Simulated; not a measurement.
**CO on a SnO(101) slab cut from the P4/nmm phase: a probe moved over the surface at fixed height**

Aim: map the energy of CO on a SnO(101) slab cut from the P4/nmm phase (8 atoms of substrate and one adsorbate in a 1 × 1 cell) over two coordinates, and find its wells, ridges and stiffness.

Program: an electronic-structure code. Level of theory: DFT PBE+D3(BJ), scalar-relativistic, plane waves, PAW. These are calculated values, not measurements.

5 further runs of the same task are left out: 5 set aside as unsound or not needed.

## 1. The starting structure

The structure is tetragonal, space group P4/nmm (No. 129). The conventional cell has a = 3.836 Å, b = 3.836 Å, c = 4.761 Å, α = 90.00°, β = 90.00°, γ = 90.00°. Sn (site symmetry 4mm) has 4 O at 2.24 Å as nearest neighbours. Around O (site symmetry -4m2) lie 4 Sn at 2.24 Å.

Coordinates:

```
Sn O
1.0
     3.83637    0.00000    0.00000
     0.00000    3.83637    0.00000
     0.00000    0.00000    4.76051
Sn O
2 2
Cartesian
  0.0000 1.9182 1.1580
  1.9182 0.0000 3.6025
  0.0000 0.0000 0.0000
  1.9182 1.9182 0.0000
```

This cell was relaxed beforehand with the same method: volume 17.52 Å³/atom, gap on the mesh none (metal).

## 2. The grid

Atoms count from 1 in the order of the input.

CO (O end down) is moved over the surface cell at a fixed height above a rigid substrate; the origin of the map has the adsorbate above O8; the height is held at 4.00 Å.

The axes are (1) position of O9 along the first surface vector, from above O8: 4 values from 0.00 to 0.75, periodic; (2) position of O9 along the second surface vector, from above O8: 4 values from 0.00 to 0.75, periodic.

Nothing else is relaxed. Points are written as (first, second).

The two vectors of the plane (Å): (3.836, 0.000, 0.000); (0.000, 6.114, 0.000).

Of the runs on the grid, 8 are shown in the steps below; the others differ only in the two coordinates.

## 3. The run at (0/4, 0/4) of the map's two axes

The cell repeats along c, and a dipole correction in the vacuum removes the field between the copies.

Contents of input.yaml:

```yaml
crystal:
  lattice:
    - [3.8363721002, 0.0, 0.0]
    - [0.0, 6.1139356385, 0.0]
    - [0.0, 0.0, 23.5716647163]
  atoms:
    - { symbol: O, position: [0.0, 0.3937311023, 0.1696952696] }
    - { symbol: Sn, position: [0.5, 0.2462583299, 0.2005207369] }
    - { symbol: Sn, position: [0.0, 0.7380694259, 0.202232421] }
    - { symbol: O, position: [0.5, 0.5905966535, 0.2330578883] }
    - { symbol: O, position: [0.0, 0.7891442537, 0.2961091552] }
    - { symbol: Sn, position: [0.5, 0.6484830666, 0.3298598441] }
    - { symbol: Sn, position: [0.0, 0.1189669685, 0.3265941606] }
    - { symbol: O, position: [0.5, 0.9914786425, 0.3572791662] }
    - { symbol: O, position: [0.5, 0.9914786425, 0.5269744359] }
    - { symbol: C, position: [0.5, 0.9914786425, 0.5757618259] }
basis:
  ecutwfc: 420
kpoints:
  mp_grid: { grid: [7, 5, 1] }
hamiltonian:
  xc: pbe
  pseudopotentials: { kind: paw, paw: { folder: soft_1 } }
  dispersion: d3bj
scf:
  occupations: { method: gaussian, width: 0.1 }
output:
  forces: true
  eigenvalues: true
  write_density: true
  write_potential: true
  elf: true
  volumetric_format: npy
efield:
  axis: 3
  dipole_correction: true
  ramp_width: 0.04
```

Run with:

```console
$ dft run input.yaml --threads 2 --pin off --max-ram 6144MiB --backend cpu --events-out ev --progress --plain --runs-dir out
```

The program printed:

```text
Warning: RAYON_NUM_THREADS=2 ignored (pool sized by the plan → 2); use --threads N
Engine: dft, aarch64-unknown-linux-gnu
Pseudopotentials: kind: paw
Pseudopotential: O, paw, valence charge 6, recommended cutoff 420 eV (normal), <dir>
Pseudopotential: Sn, paw, valence charge 14, recommended cutoff 420 eV (normal), <dir>
Pseudopotential: C, paw, valence charge 4, recommended cutoff 420 eV (normal), <dir>
Functional definition: PBE
  parameter kappa = 0.804
  parameter beta = 0.06672455060314922
  exchange = pbe_x(kappa = kappa, mu = beta*pi^2/3)
  correlation = pbe_c(beta = beta)
Crystal: 10 atoms, lattice volume = 552.881 Å³
Basis set: ecut = 420 eV, 10819 PW (Γ), exchange–correlation on 54×90×320 points (8 copies of the dense FFT grid, shifted against one another)
Bands: 55, of which v1, the nominal top of the filled ones, is band 45 counted from 1 (44 counted from 0)
Symmetry: 2 space group operations
Space group: Pm (ITA 6), of the structure as read, at distance tolerance 8.2e-5 Å
k-points: 12 of 35 (time reversal used)
Non-local potential: O, projectors of the file, l = 0: 2, l = 1: 2, l = 2: 1
Non-local potential: Sn, projectors of the file, l = 0: 2, l = 1: 2, l = 2: 2, l = 3: 1
Non-local potential: C, projectors of the file, l = 0: 2, l = 1: 2, l = 2: 1
PAW form: soft (Blöchl's): semilocal exchange-correlation on the pseudo side does not see the compensation charge
PAW one-centre angular grid: O, 110 points (default); XC on 64 Gauss nodes
PAW one-centre angular grid: Sn, 590 points (default); XC on 64 Gauss nodes
PAW one-centre angular grid: C, 110 points (default); XC on 64 Gauss nodes
Initial wavefunctions: pseudopotential atomic-orbital guess
Functional: x = pbe(κ = 0.804, μ = 0.2195149727645171), c = pbe(β = 0.06672455060314922)
SCF iter   1: F=—  HF=-27193.130289 eV  |F-HF|=—  |Δ(HF+E_count)|=         —  Δρ=7.61e-2  dr2=3.68e1  ethr=3.10e-3  p=-0.000 e·Å  D=-2.08e-7 V/Å  ΔV_dip=0.00 eV  dr2_dipole=1.91e-2  V_vac-E_F(+/−)=5.85/5.85 eV  ⟨swp⟩=7.2  Hψ=2953  notcnv=0
efield: sawtooth ramp at fractional position 0.8527 (placed from the atoms, in the widest stretch of the axis that holds none; the zero of the levels goes with the place), width 0.0400; the density the first Hamiltonian is built on has a dipole p = -0.000 e·Å; the dipole correction subtracts the counter field D = -2.08e-7 V/Å, which shifts the + side's vacuum level by +0.00 eV against the − side's; the planar-averaged density in the ramp window peaks in size at 2.5e-7 e/Å³
preconditioner: auto → Resta (q_TF=auto, 2.016 Å⁻¹)  ε∞=1.8  [insulator: Δε(μ)=1.976 eV  Ē_g=17.040 eV  σ=0.100 eV  W_gap=1.00  n_scr=78 (ndim 8)  ℏωp=14.8 eV  f_vac=0.610  D(μ)=0.00/eV (n_scr^D=0)  ε∞_Penn≈1.8  vacuum switching on, ρ_ref=2.1e-2 e/Å³]
SCF iter   2: F=—  HF=-27187.308133 eV  |F-HF|=—  |Δ(HF+E_count)|=    5.82e0  Δρ=6.41e-2  dr2=1.83e1  ethr=3.10e-3  p=0.118 e·Å  D=3.86e-2 V/Å  ΔV_dip=-0.91 eV  dr2_dipole=1.24e-1  V_vac-E_F(+/−)=3.32/4.23 eV  ⟨swp⟩=4.0  Hψ=1648  notcnv=0  defer=67
SCF iter   3: F=—  HF=-27184.113221 eV  |F-HF|=—  |Δ(HF+E_count)|=    3.19e0  Δρ=1.43e-2  dr2=1.28e0  ethr=3.10e-3  p=-0.040 e·Å  D=-1.30e-2 V/Å  ΔV_dip=0.31 eV  dr2_dipole=3.09e-2  V_vac-E_F(+/−)=4.80/4.50 eV  ⟨swp⟩=3.7  Hψ=1518  notcnv=0  defer=46
SCF iter   4: F=—  HF=-27184.109377 eV  |F-HF|=—  |Δ(HF+E_count)|=   3.84e-3  Δρ=1.44e-2  dr2=1.99e0  ethr=1.42e-3  p=0.136 e·Å  D=4.44e-2 V/Å  ΔV_dip=-1.05 eV  dr2_dipole=2.66e-1  V_vac-E_F(+/−)=3.84/4.89 eV  ⟨swp⟩=3.3  Hψ=1138  notcnv=0  defer=56
SCF iter   5: F=—  HF=-27183.866121 eV  |F-HF|=—  |Δ(HF+E_count)|=   2.43e-1  Δρ=4.78e-3  dr2=1.29e-1  ethr=1.42e-3  p=-0.019 e·Å  D=-6.30e-3 V/Å  ΔV_dip=0.15 eV  dr2_dipole=2.76e-3  V_vac-E_F(+/−)=4.33/4.18 eV  ⟨swp⟩=3.2  Hψ=1008  notcnv=0  defer=50
SCF iter   6: F=—  HF=-27183.845070 eV  |F-HF|=—  |Δ(HF+E_count)|=   2.11e-2  Δρ=1.44e-3  dr2=1.13e-2  ethr=1.43e-4  p=0.002 e·Å  D=7.95e-4 V/Å  ΔV_dip=-0.02 eV  dr2_dipole=3.75e-4  V_vac-E_F(+/−)=4.26/4.28 eV  ⟨swp⟩=2.0  Hψ=953  notcnv=0  defer=54
SCF iter   7: F=—  HF=-27183.844094 eV  |F-HF|=—  |Δ(HF+E_count)|=   9.76e-4  Δρ=6.80e-4  dr2=2.24e-3  ethr=1.26e-5  p=-0.003 e·Å  D=-9.71e-4 V/Å  ΔV_dip=0.02 eV  dr2_dipole=1.22e-5  V_vac-E_F(+/−)=4.30/4.27 eV  ⟨swp⟩=2.0  Hψ=884  notcnv=0  defer=54
SCF iter   8: F=—  HF=-27183.844530 eV  |F-HF|=—  |Δ(HF+E_count)|=   4.36e-4  Δρ=2.61e-4  dr2=3.46e-4  ethr=2.49e-6  p=-0.002 e·Å  D=-6.67e-4 V/Å  ΔV_dip=0.02 eV  dr2_dipole=2.18e-7  V_vac-E_F(+/−)=4.27/4.25 eV  ⟨swp⟩=2.0  Hψ=884  notcnv=0  defer=54
SCF iter   9: F=—  HF=-27183.844558 eV  |F-HF|=—  |Δ(HF+E_count)|=   2.86e-5  Δρ=1.25e-4  dr2=1.08e-4  ethr=3.84e-7  p=-0.002 e·Å  D=-6.02e-4 V/Å  ΔV_dip=0.01 eV  dr2_dipole=4.29e-7  V_vac-E_F(+/−)=4.26/4.25 eV  ⟨swp⟩=2.0  Hψ=806  notcnv=0  defer=54
SCF iter  10: F=—  HF=-27183.844554 eV  |F-HF|=—  |Δ(HF+E_count)|=   4.61e-6  Δρ=2.41e-5  dr2=3.54e-6  ethr=1.20e-7  p=-0.002 e·Å  D=-6.94e-4 V/Å  ΔV_dip=0.02 eV  dr2_dipole=1.32e-8  V_vac-E_F(+/−)=4.27/4.25 eV  ⟨swp⟩=2.0  Hψ=845  notcnv=0  defer=54
SCF iter  11: F=—  HF=-27183.844449 eV  |F-HF|=—  |Δ(HF+E_count)|=   1.04e-4  Δρ=7.96e-6  dr2=2.41e-7  ethr=3.93e-9  p=-0.002 e·Å  D=-7.25e-4 V/Å  ΔV_dip=0.02 eV  dr2_dipole=2.97e-9  V_vac-E_F(+/−)=4.27/4.25 eV  ⟨swp⟩=2.0  Hψ=1098  notcnv=0  defer=54
SCF iter  12: F=—  HF=-27183.844450 eV  |F-HF|=—  |Δ(HF+E_count)|=   2.52e-7  Δρ=5.06e-6  dr2=1.49e-7  ethr=1.11e-10  p=-0.002 e·Å  D=-7.02e-4 V/Å  ΔV_dip=0.02 eV  dr2_dipole=7.75e-9  V_vac-E_F(+/−)=4.27/4.25 eV  ⟨swp⟩=22.6  Hψ=6302  notcnv=0
SCF iter  13: F=-27183.844450 eV  HF=-27183.844450 eV  |F-HF|=4.27e-8  |Δ(HF+E_count)|=   1.40e-8  Δρ=1.86e-6  dr2=4.46e-8  ethr=1.11e-10  p=-0.002 e·Å  D=-7.25e-4 V/Å  ΔV_dip=0.02 eV  dr2_dipole=7.05e-9  V_vac-E_F(+/−)=4.27/4.25 eV  ⟨swp⟩=10.3  Hψ=4675  notcnv=0
SCF 1 converged in 13 iterations: F = -27183.844450 eV  dr2 = 4.46e-8
WARN: The output density's exchange-correlation potential varies sharply where the density is thin. Do not read a vacuum level from v_tot or v_xc, or from such a field of the output density. On a cell that repeats whose density bears no net charge and no dipole along the vacuum's axis use v_es (v_loc + v_h of the components); under efield.dipole_correction with no amplitude use v_es + v_field, which holds any external_charges[].barrier, or the levels of the report's work_function block, which leave it out; under a non-zero efield.amplitude the vacuum is tilted and has no level; on a cell that repeats and bears such a dipole with no correction it is tilted too, and efield.dipole_correction with no amplitude gives each side of its ramp a level where efield: is served; in a cell that repeats whose density bears a net charge (total_charge, or a fill off its count) it is curved and has none; of a slab under crystal.periodic whose density bears no net charge use v_es, which has a level on each side, short of where the two are joined; of another it falls or rises all the way out and has none; of a slab beside external_charges read slab_vacuum_level instead, which it has where they leave it neutral. The grid or the basis barely resolves most such structure, and the values can differ between equally converged runs; as a rule a tighter scf.convergence.dr2_threshold does not remove it. Where the density itself ripples (under the LDA too) a higher basis.ecutwfc lessens it. The files hold the spikes' plane waves up to the density's cutoff. Files: v_tot_of_output_density and the like, and their columns of v_z.tsv (output.write_potential); v_xc_of_output_density and the like, and their columns of v_comp_z.tsv (output.write_potential_components). Measured: with its Gaussian average of σ = 0.25 Å subtracted twice, the exchange-correlation potential is over 0.1 eV at 4553 of the grid points where the equally averaged density (valence and model cores) is under 1e-3 e/Å³, and 1.66 eV at the most among them, at an averaged density of 9.1e-4 e/Å³. The input density's (outcome.potential() and, of a run that writes arrays, v_tot and v_xc) is over 0.1 eV, so measured, at 4555 points of its own thin density, 1.66 eV at the most. See output.write_potential in the manual, Limitations
SCF converged after 13 iterations
Free energy (F): -27183.844450 eV
Harris-Foulkes:  -27183.844450 eV  (|F-HF|=4.27e-8)
Internal energy: -27183.844450 eV  (E = F + TS)
E sigma→0 (E₀):  -27183.844450 eV
Fermi energy:    -0.173137 eV
Dipole field:    D = -0.000657 V/Å  (p = -0.002007 e·Å, saw-weighted, corrected)
Work function:   Φ+ = 4.2658 eV   Φ− = 4.2503 eV
Levels:          The Fermi level and band energies are counted from a zero that moves with the ramp; work functions are not
--- Per-component energies (eV) ---
  E_band       = -1285.594046
  E_kinetic    = 1579.916628
  E_local      = -60555.346746  (includes V_loc(G=0)·N_el)
  E_nonlocal   = 868.402571
  E_hartree    = 29579.124546
  E_xc         = -900.282560
  E_vxc        = -823.852417  (∫ρ·V_xc dr)
  E_paw        = -18387.665026  (= ΣΔE_a)
  E_vpaw       = -1512.860757  (= ΣTr[D̂ρ^β])
  E_aug_tail   = 0.004897  (compensation charges beyond the density's cutoff)
  E_efield     = 0.000001  (sawtooth field / dipole correction)
  E_vefield    = -0.107047  (∫n·V_field dr)
  E_ewald      = 20633.262635
  E_disp       = -1.261395  (pairwise vdW)
  E_smearing   = -0.000000  (= −TS)
  E_closure    = 0.000000  (closes the sum)
  Σ components = -27183.844450   (vs F -27183.844450, Δ=0.00e0)
--- Forces (eV/Å), atoms counted from 1 ---
  atom   1  O      0.00000000    -0.33924217     0.32879536
  atom   2  Sn     0.00000000     1.33079901    -0.12314524
  atom   3  Sn     0.00000000    -0.74610676    -0.57469588
  atom   4  O      0.00000000    -0.24681964     0.36963412
  atom   5  O      0.00000000    -0.00070675     0.00417734
  atom   6  Sn     0.00000000     0.00848168     0.00723386
  atom   7  Sn     0.00000000    -0.00479386     0.01385582
  atom   8  O      0.00000000    -0.00109812    -0.00418130
  atom   9  O      0.00000000    -0.00035673     1.53232971
  atom  10  C      0.00000000    -0.00016963    -1.55408690
  max |Σ_I F_I| component: 8.31e-5 eV/Å
--- Band table (eV; the first three rows and the last of 12) ---
  k-point 0: bands = ["-25.2783", "-22.3048", "-22.1685", "-22.1444", "-22.0914", "-22.0347", "-21.9870", "-21.9823", "-21.9407", "-21.9322", "-21.8980", "-21.8473", "-21.7557", "-21.7244", "-21.6774", "-21.6692", "-21.6345", "-21.6046", "-21.5740", "-21.5365", "-21.5156", "-19.9052", "-18.8934", "-17.9337", "-17.5579", "-10.3836", "-8.0931", "-7.9233", "-7.8749", "-7.7484", "-6.7071", "-6.3836", "-6.0333", "-5.8104", "-5.4408", "-5.3561", "-5.0697", "-4.2687", "-4.0879", "-3.3822", "-3.2325", "-2.8539", "-2.8425", "-1.3523", "-0.6236", "0.3396", "1.4913", "1.5039", "2.0771", "2.3266", "2.9093", "3.1842", "3.5400", "3.7235", "3.9538"]
  k-point 1: bands = ["-25.2783", "-22.3029", "-22.1688", "-22.1400", "-22.0879", "-22.0345", "-21.9870", "-21.9817", "-21.9404", "-21.9294", "-21.8959", "-21.8531", "-21.7571", "-21.7244", "-21.6785", "-21.6724", "-21.6347", "-21.6052", "-21.5741", "-21.5388", "-21.5158", "-19.8987", "-18.8999", "-17.9370", "-17.5587", "-10.3834", "-8.5191", "-7.9255", "-7.7484", "-7.6237", "-7.0014", "-6.0120", "-5.9119", "-5.5232", "-5.4369", "-5.2165", "-5.0746", "-4.2414", "-4.0899", "-3.3929", "-3.2352", "-2.9117", "-2.7695", "-1.6594", "-0.9474", "0.2896", "1.4460", "1.5484", "2.0775", "2.3264", "2.9420", "3.1203", "3.5943", "3.6919", "3.8286"]
  k-point 2: bands = ["-25.2783", "-22.2997", "-22.1689", "-22.1334", "-22.0817", "-22.0344", "-21.9870", "-21.9807", "-21.9398", "-21.9245", "-21.8923", "-21.8631", "-21.7594", "-21.7245", "-21.6803", "-21.6777", "-21.6351", "-21.6062", "-21.5742", "-21.5428", "-21.5161", "-19.8879", "-18.9109", "-17.9424", "-17.5600", "-10.3832", "-8.8214", "-7.9290", "-7.8040", "-7.7482", "-6.8429", "-5.9757", "-5.8606", "-5.4320", "-5.0851", "-4.9654", "-4.5403", "-4.2096", "-4.0910", "-3.4112", "-3.2469", "-2.9668", "-2.5911", "-2.3927", "-1.6431", "0.2964", "1.3672", "1.7904", "2.0783", "2.3049", "2.8109", "3.0474", "3.3200", "3.5537", "3.9288"]
  k-point 11: bands = ["-25.2642", "-22.2843", "-22.1848", "-22.1153", "-22.0870", "-22.0610", "-22.0360", "-21.9886", "-21.9665", "-21.9431", "-21.9049", "-21.8160", "-21.7754", "-21.7190", "-21.7071", "-21.6336", "-21.6117", "-21.6041", "-21.5742", "-21.5628", "-21.4970", "-19.0447", "-18.5745", "-18.1866", "-17.8057", "-10.3387", "-8.7689", "-8.5039", "-8.1011", "-8.0564", "-7.8842", "-7.4641", "-5.8173", "-5.2979", "-5.1779", "-4.8311", "-4.5619", "-4.0877", "-3.7185", "-2.9512", "-2.6345", "-2.5268", "-2.3447", "-1.9931", "-1.7711", "0.3229", "0.6005", "1.1648", "1.6393", "2.0637", "2.6300", "2.8442", "3.2669", "4.2518", "4.5064"]
```

Wall time 31 s (2 threads of Arm Neoverse V2, shared host); peak memory 0.81 GiB.

This gives gap on the mesh 0.91 eV; ionisation potential 4.72 eV (top face), 4.70 eV (bottom face); electron affinity 3.80 eV (top face), 3.79 eV (bottom face).

Density in a lattice plane of the grid's cell (edges 6.11 and 23.57 Å, at 0.500 of the third edge), which holds Sn and O and C.

Values in e/Å³, 12 rows by 6 columns:
```
 0.00  0.00  0.00  0.00  0.00  0.00
 0.00  0.00  0.00  0.00  0.00  0.00
 0.00  0.00  0.00  0.00  0.00  0.00
 0.00  0.00  0.00  0.00  0.00  0.00
 1.91  0.15  0.00  0.00  0.00  0.23
 1.53  0.07  0.00  0.00  0.00  0.10
 0.05  0.01  0.00  0.01  0.02  0.02
 2.40  0.15  0.05  0.85 11.35  0.46
 0.05  0.23  0.18  1.36  1.86  0.05
 0.06  0.67  0.54  0.05  0.04  0.03
 0.00  0.00  0.00  0.00  0.00  0.00
 0.00  0.00  0.00  0.00  0.00  0.00
```
Columns run along the first of these edges and rows up along the second, over one cell in 6 and 12 even steps from the bottom left corner. Atoms in the plane (fractional): Sn at (0.25, 0.20), O at (0.59, 0.23), Sn at (0.65, 0.33), O at (0.99, 0.36), O at (0.99, 0.53), C at (0.99, 0.58).

ELF in the same plane.

Ten even steps from '0' (0.00) to '9' (0.97):
```
000000
000000
000000
000000
000000
200001
991029
992029
840005
950006
000100
720962
441504
200311
252880
500560
132000
000000
000000
000000
```
Columns run along the first of these edges and rows up along the second, over one cell in 6 and 20 even steps from the bottom left corner. Atoms in the plane (fractional): Sn at (0.25, 0.20), O at (0.59, 0.23), Sn at (0.65, 0.33), O at (0.99, 0.36), O at (0.99, 0.53), C at (0.99, 0.58).

Both are smooth fields of the valence electrons: close to the nuclei they are not physical.

The highest ELF values outside the cores: 1.00 beside C, off the lines to its neighbours, 0.8 Å from C; 0.92 beside O, off the lines to its neighbours, 0.6 Å from O; 0.90 outside the outer layer, 1.8 Å from Sn.

## 4. Grid point (0/4, 2/4) of the map's two axes

input.yaml: that of step 3 with these lines changed.

```diff
@@ -14,4 +14,4 @@
     - { symbol: O, position: [0.5, 0.9914786425, 0.3572791662] }
-    - { symbol: O, position: [0.5, 0.9914786425, 0.5269744359] }
-    - { symbol: C, position: [0.5, 0.9914786425, 0.5757618259] }
+    - { symbol: O, position: [0.5, 1.4914786425, 0.5269744359] }
+    - { symbol: C, position: [0.5, 1.4914786425, 0.5757618259] }
 basis:
@@ -29,6 +29,2 @@
   eigenvalues: true
-  write_density: true
-  write_potential: true
-  elf: true
-  volumetric_format: npy
 efield:
```

Run with:

```console
$ dft run input.yaml --threads 2 --pin off --max-ram 6144MiB --backend cpu --events-out ev --progress --plain --runs-dir out
```

The program printed (excerpt; [...] marks lines left out):

```text
[...]
SCF converged after 13 iterations
Free energy (F): -27183.848088 eV
[...]
E sigma→0 (E₀):  -27183.848088 eV
Fermi energy:    -0.161714 eV
Dipole field:    D = 0.000985 V/Å  (p = 0.003010 e·Å, saw-weighted, corrected)
Work function:   Φ+ = 4.2282 eV   Φ− = 4.2514 eV
Levels:          The Fermi level and band energies are counted from a zero that moves with the ramp; work functions are not
[...]
--- Forces (eV/Å), atoms counted from 1 ---
  atom   1  O      0.00000000    -0.34027613     0.32865699
  atom   2  Sn     0.00000000     1.33255938    -0.12223046
  atom   3  Sn     0.00000000    -0.74636205    -0.57439438
  atom   4  O      0.00000000    -0.24689491     0.36424667
  atom   5  O      0.00000000     0.00548921     0.00331049
  atom   6  Sn     0.00000000    -0.00878386     0.01303667
  atom   7  Sn     0.00000000     0.00236036     0.00367169
  atom   8  O      0.00000000     0.00122285     0.01075332
[...]
--- Band table (eV; the first three rows and the last of 12) ---
[...]
```

Wall time 27 s (2 threads of Arm Neoverse V2, shared host); peak memory 0.82 GiB.

From the log: gap on the mesh 0.91 eV; ionisation potential 4.68 eV (top face), 4.70 eV (bottom face); electron affinity 3.77 eV (top face), 3.79 eV (bottom face).

## 5. Point (2/4, 2/4) of the map's two axes

input.yaml: that of step 4 with these lines changed.

```diff
@@ -14,4 +14,4 @@
     - { symbol: O, position: [0.5, 0.9914786425, 0.3572791662] }
-    - { symbol: O, position: [0.5, 1.4914786425, 0.5269744359] }
-    - { symbol: C, position: [0.5, 1.4914786425, 0.5757618259] }
+    - { symbol: O, position: [1.0, 1.4914786425, 0.5269744359] }
+    - { symbol: C, position: [1.0, 1.4914786425, 0.5757618259] }
 basis:
```

Run with:

```console
$ dft run input.yaml --threads 2 --pin off --max-ram 6144MiB --backend cpu --events-out ev --progress --plain --runs-dir out
```

The program printed (excerpt; [...] marks lines left out):

```text
Warning: RAYON_NUM_THREADS=2 ignored (pool sized by the plan → 2); use --threads N
[...]
[... 5 set-up lines as earlier in the session ...]
[...]
Crystal: 10 atoms, lattice volume = 552.881 Å³
Basis set: ecut = 420 eV, 10819 PW (Γ), exchange–correlation on 54×90×320 points (8 copies of the dense FFT grid, shifted against one another)
Bands: 55, of which v1, the nominal top of the filled ones, is band 45 counted from 1 (44 counted from 0)
[... 2 set-up lines as earlier in the session ...]
k-points: 12 of 35 (time reversal used)
[...]
SCF converged after 13 iterations
Free energy (F): -27183.848806 eV
[...]
E sigma→0 (E₀):  -27183.848806 eV
Fermi energy:    -0.161726 eV
Dipole field:    D = 0.001042 V/Å  (p = 0.003183 e·Å, saw-weighted, corrected)
Work function:   Φ+ = 4.2267 eV   Φ− = 4.2513 eV
Levels:          The Fermi level and band energies are counted from a zero that moves with the ramp; work functions are not
[...]
--- Forces (eV/Å), atoms counted from 1 ---
  atom   1  O      0.00000000    -0.34010166     0.32868051
  atom   2  Sn     0.00000000     1.33227051    -0.12237938
  atom   3  Sn     0.00000000    -0.74632604    -0.57442563
  atom   4  O      0.00000000    -0.24687262     0.36515548
  atom   5  O      0.00000000     0.00433121     0.00356676
  atom   6  Sn     0.00000000    -0.00758794     0.01294419
  atom   7  Sn     0.00000000     0.00293757     0.00536414
  atom   8  O      0.00000000     0.00112233     0.01030528
[...]
--- Band table (eV; the first three rows and the last of 12) ---
[...]
```

Wall time 27 s (2 threads of Arm Neoverse V2, shared host); peak memory 0.82 GiB.

Read from this run: gap on the mesh 0.91 eV; ionisation potential 4.68 eV (top face), 4.70 eV (bottom face); electron affinity 3.77 eV (top face), 3.79 eV (bottom face).

(Continued in part 2 of 2.)
